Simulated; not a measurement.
# BiAsSe: what a guessed cell relaxes into, part 2 of 3

The task: take a trial cell of BiAsSe to zero force and stress.

DFT PBE, scalar-relativistic, plane waves, PAW. The steps go on from the part before.

## 4. Relaxation on the finer mesh

The end of the coarse run is made exact in the group found at a tolerance of 0.06 Å and reduced to its primitive cell.

Input file input.yaml:

```yaml
crystal:
  lattice:
    - [3.6299074072, 0.0, 0.0]
    - [-1.8149537036, 3.143592028, 0.0]
    - [0.0, 0.0, 6.9349352801]
  atoms:
    - { symbol: Bi, position: [0.0, 0.0, 0.2997315321] }
    - { symbol: As, position: [0.6666666667, 0.3333333333, 0.963251191] }
    - { symbol: Se, position: [0.3333333333, 0.6666666667, 0.7370172969] }
basis:
  ecutwfc: 420
kpoints:
  mp_grid: { grid: [12, 12, 8] }
hamiltonian:
  xc: pbe
scf:
  occupations: { method: gaussian, width: 0.1 }
output:
  forces: true
  stress: true
  eigenvalues: true
relax:
  adjacent_minimum: "off"
  f_tol: 0.01
  max_steps: 80
  cell: { stress_tol: 0.05 }
```

Run with:

```bash
> dft run input.yaml --threads 1 --pin off --max-ram 2560MiB --backend cpu --events-out ev --progress --plain --runs-dir out
```

The program printed:

```text
Warning: RAYON_NUM_THREADS=1 ignored (pool sized by the plan → 1); use --threads N
Engine: dft, x86_64-unknown-linux-gnu
Pseudopotentials: kind: paw
Pseudopotential: Bi, paw, valence charge 15, recommended cutoff 420 eV (normal), Bi.paw
Pseudopotential: As, paw, valence charge 15, recommended cutoff 420 eV (normal), As.paw
Pseudopotential: Se, paw, valence charge 16, recommended cutoff 420 eV (normal), Se.paw
Functional definition: PBE
  parameter kappa = 0.804
  parameter beta = 0.06672455060314922
  exchange = pbe_x(kappa = kappa, mu = beta*pi^2/3)
  correlation = pbe_c(beta = beta)
Crystal: 3 atoms, lattice volume = 79.134 Å³
Basis set: ecut = 420 eV, 1523 PW (Γ), exchange–correlation on 50×50×96 points (8 copies of the dense FFT grid, shifted against one another)
Bands: 28, of which v1, the nominal top of the filled ones, is band 23 counted from 1 (22 counted from 0)
Symmetry: 6 space group operations
Space group: P3m1 (ITA 156), of the structure as read, at distance tolerance 4.3e-5 Å
k-points: 131 of 1152 (time reversal used)
Non-local potential: Bi, projectors of the file, l = 0: 2, l = 1: 2, l = 2: 2, l = 3: 2
Non-local potential: As, projectors of the file, l = 0: 2, l = 1: 2, l = 2: 3, l = 3: 1
Non-local potential: Se, projectors of the file, l = 0: 2, l = 1: 2, l = 2: 3, l = 3: 1
PAW form: soft (Blöchl's): semilocal exchange-correlation on the pseudo side does not see the compensation charge
PAW one-centre angular grid: Bi, 590 points (default); XC on 64 Gauss nodes
PAW one-centre angular grid: As, 590 points (default); XC on 64 Gauss nodes
PAW one-centre angular grid: Se, 590 points (default); XC on 64 Gauss nodes
Initial density: superposition of atomic densities (neutral atoms: chi_scale 0, normalization atom), corrected by the library's trained network
Initial wavefunctions: pseudopotential atomic-orbital guess
Functional: x = pbe(κ = 0.804, μ = 0.2195149727645171), c = pbe(β = 0.06672455060314922)
SCF iter   1: F=—  HF=-22721.407049 eV  |F-HF|=—  |Δ(HF+E_count)|=         —  Δρ=2.46e-3  dr2=1.14e-2  ethr=1.77e-3  ⟨swp⟩=6.2  Hψ=15626  notcnv=0
preconditioner: auto → Kerker (q_TF=auto, 2.492 Å⁻¹)  [metal: Δε(μ)=0.033 eV  Ē_g=9.101 eV  σ=0.100 eV  W_gap=0.18  n_scr=22 (ndim 8)  ℏωp=16.7 eV  f_vac=0.006  D(μ)=1.45/eV (n_scr^D=4)]
SCF iter   2: F=—  HF=-22721.405194 eV  |F-HF|=—  |Δ(HF+E_count)|=   1.85e-3  Δρ=1.52e-3  dr2=4.81e-3  ethr=2.47e-5  ⟨swp⟩=1.1  Hψ=4741  notcnv=0
SCF iter   3: F=—  HF=-22721.404736 eV  |F-HF|=—  |Δ(HF+E_count)|=   4.58e-4  Δρ=4.58e-4  dr2=2.47e-4  ethr=1.05e-5  ⟨swp⟩=2.9  Hψ=6474  notcnv=0
SCF iter   4: F=—  HF=-22721.404609 eV  |F-HF|=—  |Δ(HF+E_count)|=   1.27e-4  Δρ=2.55e-4  dr2=1.04e-4  ethr=5.37e-7  ⟨swp⟩=2.0  Hψ=6582  notcnv=0
SCF iter   5: F=—  HF=-22721.404601 eV  |F-HF|=—  |Δ(HF+E_count)|=   8.28e-6  Δρ=9.92e-5  dr2=1.56e-5  ethr=2.25e-7  ⟨swp⟩=2.4  Hψ=4798  notcnv=0
SCF iter   6: F=—  HF=-22721.404626 eV  |F-HF|=—  |Δ(HF+E_count)|=   2.56e-5  Δρ=4.57e-5  dr2=3.15e-6  ethr=3.38e-8  ⟨swp⟩=2.0  Hψ=6595  notcnv=0
SCF iter   7: F=—  HF=-22721.404626 eV  |F-HF|=—  |Δ(HF+E_count)|=   1.92e-8  Δρ=2.04e-5  dr2=3.89e-7  ethr=6.85e-9  ⟨swp⟩=2.0  Hψ=6595  notcnv=0
SCF iter   8: F=-22721.404626 eV  HF=-22721.404626 eV  |F-HF|=4.54e-8  |Δ(HF+E_count)|=   1.72e-7  Δρ=5.84e-6  dr2=7.60e-8  ethr=2.17e-10  ⟨swp⟩=7.9  Hψ=17815  notcnv=0
SCF 1 converged in 8 iterations: F = -22721.404626 eV  dr2 = 7.60e-8
relax step   1: F+E_penalty+E_count = -22721.40462609 eV  Δ(F+E_penalty+E_count) = +0.000e0 eV  max|allowed force component| = 7.981e-2 eV/Å  Δτ_max = 0.0000 Å  P = +0.305 GPa  Ω = 79.134 Å³  (8 SCF iters, dr2 threshold 1.00e-7 eV, accepted)
Crystal: 3 atoms, lattice volume = 79.390 Å³
Basis set: ecut = 420 eV, 1535 PW (Γ), exchange–correlation on 50×50×96 points (8 copies of the dense FFT grid, shifted against one another)
Initial density: handed on by an earlier stage of this run
Initial wavefunctions: those handed on with the density
iter 1 solved again at ethr=2.46e-6 eV; its pass at ethr=3.10e-3 eV (dr2=1.13e-3 eV) is discarded
SCF iter   1: F=—  HF=-22721.406435 eV  |F-HF|=—  |Δ(HF+E_count)|=         —  Δρ=8.01e-4  dr2=1.18e-3  ethr=2.46e-6  ⟨swp⟩=2.2  Hψ=18516  notcnv=0
preconditioner: auto → Kerker (q_TF=auto, 2.491 Å⁻¹)  [metal: Δε(μ)=0.045 eV  Ē_g=9.071 eV  σ=0.100 eV  W_gap=0.25  n_scr=22 (ndim 8)  ℏωp=16.7 eV  f_vac=0.006  D(μ)=1.43/eV (n_scr^D=4)]
SCF iter   2: F=—  HF=-22721.406273 eV  |F-HF|=—  |Δ(HF+E_count)|=   1.62e-4  Δρ=4.24e-4  dr2=3.58e-4  ethr=2.46e-6  ⟨swp⟩=1.0  Hψ=3668  notcnv=0
SCF iter   3: F=—  HF=-22721.406208 eV  |F-HF|=—  |Δ(HF+E_count)|=   6.46e-5  Δρ=1.14e-4  dr2=3.78e-5  ethr=7.79e-7  ⟨swp⟩=2.0  Hψ=6643  notcnv=0
SCF iter   4: F=—  HF=-22721.406218 eV  |F-HF|=—  |Δ(HF+E_count)|=   1.03e-5  Δρ=6.96e-5  dr2=6.44e-6  ethr=8.23e-8  ⟨swp⟩=2.0  Hψ=6644  notcnv=0
SCF iter   5: F=—  HF=-22721.406217 eV  |F-HF|=—  |Δ(HF+E_count)|=   1.02e-6  Δρ=1.89e-5  dr2=4.71e-7  ethr=1.40e-8  ⟨swp⟩=2.0  Hψ=4531  notcnv=0
SCF iter   6: F=-22721.406217 eV  HF=-22721.406218 eV  |F-HF|=9.12e-8  |Δ(HF+E_count)|=   1.80e-7  Δρ=7.19e-6  dr2=9.30e-8  ethr=6.52e-10  ⟨swp⟩=5.5  Hψ=16531  notcnv=0
SCF 2 converged in 6 iterations: F = -22721.406217 eV  dr2 = 9.30e-8
relax step   2: F+E_penalty+E_count = -22721.40621748 eV  Δ(F+E_penalty+E_count) = -1.591e-3 eV  max|allowed force component| = 8.266e-2 eV/Å  Δτ_max = 0.0163 Å  P = -0.127 GPa  Ω = 79.390 Å³  energy of the carried Pulay correction = -3.606e-5 eV  (6 SCF iters, dr2 threshold 3.00e-7 eV, accepted)
Crystal: 3 atoms, lattice volume = 79.443 Å³
iter 1 solved again at ethr=4.60e-7 eV; its pass at ethr=3.10e-3 eV (dr2=2.12e-4 eV) is discarded
SCF iter   1: F=—  HF=-22721.406638 eV  |F-HF|=—  |Δ(HF+E_count)|=         —  Δρ=2.99e-4  dr2=2.12e-4  ethr=4.60e-7  ⟨swp⟩=2.1  Hψ=16622  notcnv=0
preconditioner: auto → Kerker (q_TF=auto, 2.491 Å⁻¹)  [metal: Δε(μ)=0.047 eV  Ē_g=9.075 eV  σ=0.100 eV  W_gap=0.26  n_scr=22 (ndim 8)  ℏωp=16.7 eV  f_vac=0.007  D(μ)=1.42/eV (n_scr^D=2)]
SCF iter   2: F=—  HF=-22721.406635 eV  |F-HF|=—  |Δ(HF+E_count)|=   3.70e-6  Δρ=1.66e-4  dr2=8.61e-5  ethr=4.60e-7  ⟨swp⟩=1.0  Hψ=3668  notcnv=0
SCF iter   3: F=—  HF=-22721.406618 eV  |F-HF|=—  |Δ(HF+E_count)|=   1.64e-5  Δρ=4.37e-5  dr2=5.86e-6  ethr=1.87e-7  ⟨swp⟩=2.0  Hψ=4434  notcnv=0
SCF iter   4: F=—  HF=-22721.406617 eV  |F-HF|=—  |Δ(HF+E_count)|=   9.90e-7  Δρ=2.55e-5  dr2=9.84e-7  ethr=1.27e-8  ⟨swp⟩=2.0  Hψ=6626  notcnv=0
SCF iter   5: F=-22721.406617 eV  HF=-22721.406617 eV  |F-HF|=2.15e-8  |Δ(HF+E_count)|=   4.89e-7  Δρ=1.07e-5  dr2=1.20e-7  ethr=6.52e-10  ⟨swp⟩=5.7  Hψ=16324  notcnv=0
SCF 3 converged in 5 iterations: F = -22721.406617 eV  dr2 = 1.20e-7
relax step   3: F+E_penalty+E_count = -22721.40661691 eV  Δ(F+E_penalty+E_count) = -3.994e-4 eV  max|allowed force component| = 2.716e-2 eV/Å  Δτ_max = 0.0050 Å  P = -0.046 GPa  Ω = 79.443 Å³  energy of the carried Pulay correction = -4.345e-5 eV  (5 SCF iters, dr2 threshold 3.00e-7 eV, accepted)
Crystal: 3 atoms, lattice volume = 79.476 Å³
iter 1 solved again at ethr=2.35e-7 eV; its pass at ethr=3.10e-3 eV (dr2=1.08e-4 eV) is discarded
SCF iter   1: F=—  HF=-22721.406765 eV  |F-HF|=—  |Δ(HF+E_count)|=         —  Δρ=2.14e-4  dr2=1.04e-4  ethr=2.35e-7  ⟨swp⟩=2.0  Hψ=17866  notcnv=0
preconditioner: auto → Kerker (q_TF=auto, 2.491 Å⁻¹)  [metal: Δε(μ)=0.037 eV  Ē_g=9.080 eV  σ=0.100 eV  W_gap=0.21  n_scr=22 (ndim 8)  ℏωp=16.7 eV  f_vac=0.007  D(μ)=1.40/eV (n_scr^D=2)]
SCF iter   2: F=—  HF=-22721.406756 eV  |F-HF|=—  |Δ(HF+E_count)|=   9.39e-6  Δρ=1.19e-4  dr2=4.36e-5  ethr=2.27e-7  ⟨swp⟩=1.0  Hψ=3668  notcnv=0
SCF iter   3: F=—  HF=-22721.406769 eV  |F-HF|=—  |Δ(HF+E_count)|=   1.30e-5  Δρ=3.04e-5  dr2=2.43e-6  ethr=9.48e-8  ⟨swp⟩=2.0  Hψ=4155  notcnv=0
SCF iter   4: F=—  HF=-22721.406769 eV  |F-HF|=—  |Δ(HF+E_count)|=   3.38e-7  Δρ=9.36e-6  dr2=1.43e-7  ethr=5.29e-9  ⟨swp⟩=2.8  Hψ=5813  notcnv=0
SCF iter   5: F=-22721.406768 eV  HF=-22721.406768 eV  |F-HF|=1.96e-8  |Δ(HF+E_count)|=   1.09e-8  Δρ=5.18e-6  dr2=3.47e-8  ethr=1.00e-10  ⟨swp⟩=4.9  Hψ=13899  notcnv=0
SCF 4 converged in 5 iterations: F = -22721.406768 eV  dr2 = 3.47e-8
relax step   4: F+E_penalty+E_count = -22721.40676847 eV  Δ(F+E_penalty+E_count) = -1.516e-4 eV  max|allowed force component| = 5.631e-3 eV/Å  Δτ_max = 0.0037 Å  P = +0.010 GPa  Ω = 79.476 Å³  energy of the carried Pulay correction = -4.814e-5 eV  (5 SCF iters, dr2 threshold 4.61e-8 eV, accepted)
Crystal: 3 atoms, lattice volume = 79.800 Å³
iter 1 solved again at ethr=9.87e-7 eV; its pass at ethr=3.10e-3 eV (dr2=4.54e-4 eV) is discarded
SCF iter   1: F=—  HF=-22721.407104 eV  |F-HF|=—  |Δ(HF+E_count)|=         —  Δρ=6.43e-4  dr2=4.06e-4  ethr=9.87e-7  ⟨swp⟩=3.0  Hψ=19423  notcnv=0
preconditioner: auto → Kerker (q_TF=auto, 2.489 Å⁻¹)  [metal: Δε(μ)=0.008 eV  Ē_g=9.085 eV  σ=0.100 eV  W_gap=0.04  n_scr=22 (ndim 8)  ℏωp=16.6 eV  f_vac=0.008  D(μ)=1.35/eV (n_scr^D=2)]
SCF iter   2: F=—  HF=-22721.407034 eV  |F-HF|=—  |Δ(HF+E_count)|=   6.99e-5  Δρ=3.33e-4  dr2=1.35e-4  ethr=8.83e-7  ⟨swp⟩=1.0  Hψ=3670  notcnv=0
SCF iter   3: F=—  HF=-22721.407008 eV  |F-HF|=—  |Δ(HF+E_count)|=   2.57e-5  Δρ=5.82e-5  dr2=8.37e-6  ethr=2.94e-7  ⟨swp⟩=2.0  Hψ=6664  notcnv=0
SCF iter   4: F=—  HF=-22721.407034 eV  |F-HF|=—  |Δ(HF+E_count)|=   2.65e-5  Δρ=3.31e-5  dr2=3.12e-6  ethr=1.82e-8  ⟨swp⟩=2.0  Hψ=6663  notcnv=0
SCF iter   5: F=—  HF=-22721.407034 eV  |F-HF|=—  |Δ(HF+E_count)|=   6.51e-7  Δρ=1.23e-5  dr2=2.74e-7  ethr=6.78e-9  ⟨swp⟩=2.8  Hψ=6668  notcnv=0
SCF iter   6: F=-22721.407034 eV  HF=-22721.407034 eV  |F-HF|=5.19e-9  |Δ(HF+E_count)|=   5.68e-8  Δρ=4.50e-6  dr2=1.93e-8  ethr=4.56e-11  ⟨swp⟩=3.3  Hψ=16558  notcnv=0
SCF 5 converged in 6 iterations: F = -22721.407034 eV  dr2 = 1.93e-8
relax step   5: F+E_penalty+E_count = -22721.40703390 eV  Δ(F+E_penalty+E_count) = -2.654e-4 eV  max|allowed force component| = 2.731e-2 eV/Å  Δτ_max = 0.0126 Å  P = +0.036 GPa  Ω = 79.800 Å³  energy of the carried Pulay correction = -9.354e-5 eV  (6 SCF iters, dr2 threshold 2.10e-8 eV, accepted)
Crystal: 3 atoms, lattice volume = 79.962 Å³
iter 1 solved again at ethr=1.76e-7 eV; its pass at ethr=3.10e-3 eV (dr2=8.09e-5 eV) is discarded
SCF iter   1: F=—  HF=-22721.407175 eV  |F-HF|=—  |Δ(HF+E_count)|=         —  Δρ=2.89e-4  dr2=5.46e-5  ethr=1.76e-7  ⟨swp⟩=3.0  Hψ=19708  notcnv=0
preconditioner: auto → Kerker (q_TF=auto, 2.488 Å⁻¹)  [metal: Δε(μ)=0.017 eV  Ē_g=9.083 eV  σ=0.100 eV  W_gap=0.09  n_scr=22 (ndim 8)  ℏωp=16.6 eV  f_vac=0.009  D(μ)=1.32/eV (n_scr^D=2)]
SCF iter   2: F=—  HF=-22721.407192 eV  |F-HF|=—  |Δ(HF+E_count)|=   1.76e-5  Δρ=1.52e-4  dr2=1.76e-5  ethr=1.19e-7  ⟨swp⟩=1.0  Hψ=3674  notcnv=0
SCF iter   3: F=—  HF=-22721.407189 eV  |F-HF|=—  |Δ(HF+E_count)|=   3.58e-6  Δρ=3.19e-5  dr2=2.61e-6  ethr=3.82e-8  ⟨swp⟩=2.0  Hψ=6671  notcnv=0
SCF iter   4: F=—  HF=-22721.407188 eV  |F-HF|=—  |Δ(HF+E_count)|=   2.85e-7  Δρ=1.69e-5  dr2=1.06e-6  ethr=5.66e-9  ⟨swp⟩=2.0  Hψ=6619  notcnv=0
SCF iter   5: F=—  HF=-22721.407188 eV  |F-HF|=—  |Δ(HF+E_count)|=   1.59e-7  Δρ=5.95e-6  dr2=9.14e-8  ethr=2.31e-9  ⟨swp⟩=2.0  Hψ=4090  notcnv=0
SCF iter   6: F=-22721.407188 eV  HF=-22721.407188 eV  |F-HF|=1.15e-8  |Δ(HF+E_count)|=   3.67e-9  Δρ=2.41e-6  dr2=1.02e-8  ethr=1.01e-10  ⟨swp⟩=5.1  Hψ=13930  notcnv=0
SCF 6 converged in 6 iterations: F = -22721.407188 eV  dr2 = 1.02e-8
relax step   6: F+E_penalty+E_count = -22721.40718819 eV  Δ(F+E_penalty+E_count) = -1.543e-4 eV  max|allowed force component| = 2.180e-3 eV/Å  Δτ_max = 0.0076 Å  P = +0.010 GPa  Ω = 79.962 Å³  energy of the carried Pulay correction = -1.162e-4 eV  (6 SCF iters, dr2 threshold 4.66e-8 eV, accepted)
Crystal: 3 atoms, lattice volume = 80.194 Å³
iter 1 solved again at ethr=2.87e-7 eV; its pass at ethr=3.10e-3 eV (dr2=1.32e-4 eV) is discarded
SCF iter   1: F=—  HF=-22721.407197 eV  |F-HF|=—  |Δ(HF+E_count)|=         —  Δρ=3.97e-4  dr2=1.09e-4  ethr=2.87e-7  ⟨swp⟩=3.0  Hψ=19666  notcnv=0
preconditioner: auto → Kerker (q_TF=auto, 2.487 Å⁻¹)  [metal: Δε(μ)=0.029 eV  Ē_g=9.080 eV  σ=0.100 eV  W_gap=0.16  n_scr=22 (ndim 8)  ℏωp=16.6 eV  f_vac=0.010  D(μ)=1.28/eV (n_scr^D=2)]
SCF iter   2: F=—  HF=-22721.407174 eV  |F-HF|=—  |Δ(HF+E_count)|=   2.36e-5  Δρ=2.02e-4  dr2=3.02e-5  ethr=2.38e-7  ⟨swp⟩=1.3  Hψ=3721  notcnv=0
SCF iter   3: F=—  HF=-22721.407193 eV  |F-HF|=—  |Δ(HF+E_count)|=   1.87e-5  Δρ=3.14e-5  dr2=1.34e-6  ethr=6.57e-8  ⟨swp⟩=2.0  Hψ=6672  notcnv=0
SCF iter   4: F=—  HF=-22721.407194 eV  |F-HF|=—  |Δ(HF+E_count)|=   1.70e-6  Δρ=1.67e-5  dr2=6.74e-7  ethr=2.90e-9  ⟨swp⟩=2.0  Hψ=6672  notcnv=0
SCF iter   5: F=—  HF=-22721.407194 eV  |F-HF|=—  |Δ(HF+E_count)|=   5.35e-8  Δρ=7.22e-6  dr2=1.80e-7  ethr=1.46e-9  ⟨swp⟩=1.0  Hψ=3668  notcnv=0
SCF iter   6: F=—  HF=-22721.407194 eV  |F-HF|=—  |Δ(HF+E_count)|=   1.46e-8  Δρ=2.14e-6  dr2=1.56e-8  ethr=3.91e-10  ⟨swp⟩=2.9  Hψ=6703  notcnv=0
SCF iter   7: F=—  HF=-22721.407194 eV  |F-HF|=—  |Δ(HF+E_count)|=   5.17e-9  Δρ=9.64e-7  dr2=1.97e-9  ethr=3.40e-11  ⟨swp⟩=2.0  Hψ=6022  notcnv=0
SCF iter   8: F=—  HF=-22721.407194 eV  |F-HF|=—  |Δ(HF+E_count)|=  2.55e-10  Δρ=3.69e-7  dr2=2.44e-10  ethr=4.28e-12  ⟨swp⟩=2.0  Hψ=6645  notcnv=0
SCF iter   9: F=-22721.407194 eV  HF=-22721.407194 eV  |F-HF|=0.00e0  |Δ(HF+E_count)|=  7.64e-11  Δρ=1.07e-7  dr2=1.55e-11  ethr=1.00e-12  ⟨swp⟩=5.0  Hψ=20012  notcnv=0
SCF 7 converged in 9 iterations: F = -22721.407194 eV  dr2 = 1.55e-11
relax step   7: F+E_penalty+E_count = -22721.40719417 eV  Δ(F+E_penalty+E_count) = -5.981e-6 eV  max|allowed force component| = 3.562e-3 eV/Å  Δτ_max = 0.0081 Å  P = +0.009 GPa  Ω = 80.194 Å³  energy of the carried Pulay correction = -1.487e-4 eV  (9 SCF iters, accepted)
Initial wavefunctions: pseudopotential atomic-orbital guess (no wavefunctions were taken with the density)
iter 1 solved again at ethr=9.33e-8 eV; its pass at ethr=3.10e-3 eV (dr2=4.29e-5 eV) is discarded
SCF iter   1: F=—  HF=-22721.406411 eV  |F-HF|=—  |Δ(HF+E_count)|=         —  Δρ=3.12e-4  dr2=1.71e-6  ethr=9.33e-8  ⟨swp⟩=3.3  Hψ=25823  notcnv=0
SCF iter   2: F=—  HF=-22721.407104 eV  |F-HF|=—  |Δ(HF+E_count)|=   6.93e-4  Δρ=1.58e-4  dr2=4.36e-7  ethr=3.72e-9  ⟨swp⟩=2.0  Hψ=4488  notcnv=0
SCF iter   3: F=—  HF=-22721.407345 eV  |F-HF|=—  |Δ(HF+E_count)|=   2.41e-4  Δρ=4.10e-6  dr2=3.94e-9  ethr=9.48e-10  ⟨swp⟩=2.0  Hψ=4418  notcnv=0
SCF iter   4: F=—  HF=-22721.407345 eV  |F-HF|=—  |Δ(HF+E_count)|=   1.31e-7  Δρ=9.64e-7  dr2=5.50e-10  ethr=8.57e-12  ⟨swp⟩=2.0  Hψ=6115  notcnv=0
SCF iter   5: F=—  HF=-22721.407345 eV  |F-HF|=—  |Δ(HF+E_count)|=   2.83e-9  Δρ=3.60e-7  dr2=2.15e-10  ethr=1.20e-12  ⟨swp⟩=2.0  Hψ=5986  notcnv=0
SCF iter   6: F=—  HF=-22721.407345 eV  |F-HF|=—  |Δ(HF+E_count)|=  9.09e-11  Δρ=1.52e-7  dr2=5.57e-11  ethr=1.00e-12  ⟨swp⟩=1.8  Hψ=3822  notcnv=0
SCF iter   7: F=-22721.407345 eV  HF=-22721.407345 eV  |F-HF|=3.64e-12  |Δ(HF+E_count)|=  7.28e-12  Δρ=6.56e-8  dr2=1.46e-11  ethr=1.00e-12  ⟨swp⟩=6.0  Hψ=17664  notcnv=0
SCF 8 converged in 7 iterations: F = -22721.407345 eV  dr2 = 1.46e-11
relax step   8: F+E_penalty+E_count = -22721.40734474 eV  Δ(F+E_penalty+E_count) = -1.506e-4 eV  max|allowed force component| = 3.550e-3 eV/Å  Δτ_max = 0.0000 Å  P = +0.009 GPa  Ω = 80.194 Å³  stress off target by 9.34e-3 GPa  SCF on the basis re-selected at this cell (its energy is not comparable with the rows above)  (7 SCF iters)
basis re-selected at this cell: Δ(F+E_penalty+E_count) = -1.506e-4 eV, ΔP = -0.001 GPa vs the last step (what re-selecting the basis moved, of the pressure what is left beyond the Pulay correction that the steps carried, after the strain that the cell walked since its last selection, with what the two solves' SCF thresholds leave and, on support functions, any second-order correction that the steps lacked; it is no measure of the basis error at this ecutwfc). This SCF's stress stands 9.34e-3 GPa from its target on what of the cell is left free (relax.cell.stress_tol is 5.00e-2 GPa) and its largest allowed force component is 3.55e-3 eV/Å (relax.f_tol is 1.00e-2 eV/Å): within both
SCF converged after 7 iterations
Free energy (F): -22721.407345 eV
Harris-Foulkes:  -22721.407345 eV  (|F-HF|=3.64e-12)
Internal energy: -22721.400942 eV  (E = F + TS)
E sigma→0 (E₀):  -22721.404143 eV
Entropy (-TS):   -0.006403 eV (-2.134 meV/atom)
Fermi energy:    9.881014 eV
--- Per-component energies (eV) ---
  E_band       = -720.941942
  E_kinetic    = 520.420149
  E_local      = -5971.033466  (includes V_loc(G=0)·N_el)
  E_nonlocal   = -706.006880
  E_hartree    = 2795.058937
  E_xc         = -333.809262
  E_vxc        = -320.325405  (∫ρ·V_xc dr)
  E_paw        = -14408.780250  (= ΣΔE_a)
  E_vpaw       = 165.886665  (= ΣTr[D̂ρ^β])
  E_aug_tail   = -0.001018  (compensation charges beyond the density's cutoff)
  E_ewald      = -4617.249151
  E_smearing   = -0.006403  (= −TS)
  E_closure    = 0.000000  (closes the sum)
  Σ components = -22721.407345   (vs F -22721.407345, Δ=0.00e0)
--- Forces (eV/Å), atoms counted from 1 ---
  atom   1  Bi    -0.00000000    -0.00000000     0.00080578
  atom   2  As    -0.00000000    -0.00000000     0.00274609
  atom   3  Se     0.00000000     0.00000000    -0.00354973
  max |Σ_I F_I| component: 2.14e-6 eV/Å
--- Stress (GPa, compression-positive) ---
        0.008301       0.000000       0.000000
        0.000000       0.008301      -0.000000
        0.000000      -0.000000       0.009345
  P = ⅓ Tr σ = 0.0086 GPa (0.086 kbar)
--- Band table (eV; the first three rows and the last of 131) ---
  k-point 0: bands = ["-38.4197", "-38.4162", "-38.4162", "-38.4049", "-38.4049", "-26.6455", "-26.6410", "-26.6410", "-26.6333", "-26.6333", "-12.9690", "-12.9690", "-12.9120", "-12.8651", "-12.8651", "-5.4292", "-2.2380", "-0.0798", "7.5333", "8.2689", "8.2689", "8.2712", "11.1884", "11.1884", "12.5500", "14.0395", "14.0395", "16.0716"]
  k-point 1: bands = ["-38.4197", "-38.4162", "-38.4162", "-38.4049", "-38.4049", "-26.6455", "-26.6410", "-26.6410", "-26.6333", "-26.6333", "-12.9690", "-12.9690", "-12.9120", "-12.8651", "-12.8651", "-5.4216", "-2.3071", "0.0371", "6.9831", "8.2679", "8.2679", "8.8234", "11.2002", "11.2002", "12.5042", "14.0070", "14.0070", "16.1444"]
  k-point 2: bands = ["-38.4197", "-38.4162", "-38.4162", "-38.4049", "-38.4049", "-26.6455", "-26.6410", "-26.6410", "-26.6333", "-26.6333", "-12.9690", "-12.9690", "-12.9119", "-12.8651", "-12.8651", "-5.4027", "-2.4555", "0.3107", "6.2712", "8.2656", "8.2656", "9.5450", "11.2293", "11.2293", "12.3767", "13.9293", "13.9293", "16.3194"]
  k-point 130: bands = ["-38.4190", "-38.4165", "-38.4164", "-38.4042", "-38.4041", "-26.6431", "-26.6429", "-26.6423", "-26.6312", "-26.6307", "-12.9204", "-12.9165", "-12.8992", "-12.8981", "-12.8450", "-3.2133", "-1.1494", "0.1121", "4.3227", "5.1265", "5.1439", "8.3538", "8.9034", "9.3639", "11.1707", "11.3518", "11.7257", "17.3385"]
--- Relaxed structure (7 steps of the walk, 7 accepted, 1 SCFs on fresh bases) ---
  F+E_penalty+E_count = -22721.40734474 eV   max|allowed force component| = 3.550e-3 eV/Å   (the final SCF, on the basis selected at the relaxed cell)
  cell:  # Å, volume = 80.1945 Å³
    - [3.613293018712888, -2.605361368539246e-33, -8.684537895130817e-34]
    - [-1.806646509356444, 3.1292035455223224, 7.955257332068466e-33]
    - [-1.6591802898620376e-33, 1.6591802898620376e-32, 7.092633324930437]
  atoms:
    - { symbol: Bi, position: [-1.3539356316144494e-33, 1.0415094822373124e-33, 0.2976608508480805] }
    - { symbol: As, position: [0.6666666666666666, 0.33333333333333326, 0.9620172390462522] }
    - { symbol: Se, position: [0.33333333333333326, 0.6666666666666665, 0.7403219301056668] }
```

Wall time 4.6 min (1 thread of Intel Xeon at 2.70GHz, shared host); peak memory 0.57 GiB.

The steps of the relaxation:

```
step  energy from step 1 (eV/cell)  largest force component (eV/Å)  pressure (GPa)  volume (Å³)
   1                        0.0000                          0.0798            0.30        79.13
   2                       -0.0016                          0.0827           -0.13        79.39
   3                       -0.0020                          0.0272           -0.05        79.44
   4                       -0.0021                          0.0056            0.01        79.48
   5                       -0.0024                          0.0273            0.04        79.80
   6                       -0.0026                          0.0022            0.01        79.96
   7                       -0.0026                          0.0036            0.01        80.19
   8                       -0.0027                          0.0036            0.01        80.19
```

Step 1 is the start. Step 8 repeats the geometry before it on a plane-wave basis chosen anew for that cell, so its energy need not be comparable with the rows above.

|  | before | after | change |
| --- | --- | --- | --- |
| a (Å) | 3.630 | 3.613 | -0.5 % |
| b (Å) | 3.630 | 3.613 | -0.5 % |
| c (Å) | 6.935 | 7.093 | +2.3 % |
| volume (Å³/atom) | 26.38 | 26.73 | +1.3 % |
| shortest distance (Å) | 2.618 | 2.612 | -0.2 % |
| space group (0.01 Å) | P3m1 | P3m1 | same |

Forces and stress were held to the start's 6 operations: a distortion of lower symmetry was not tested.

[end of part 2 of 3]
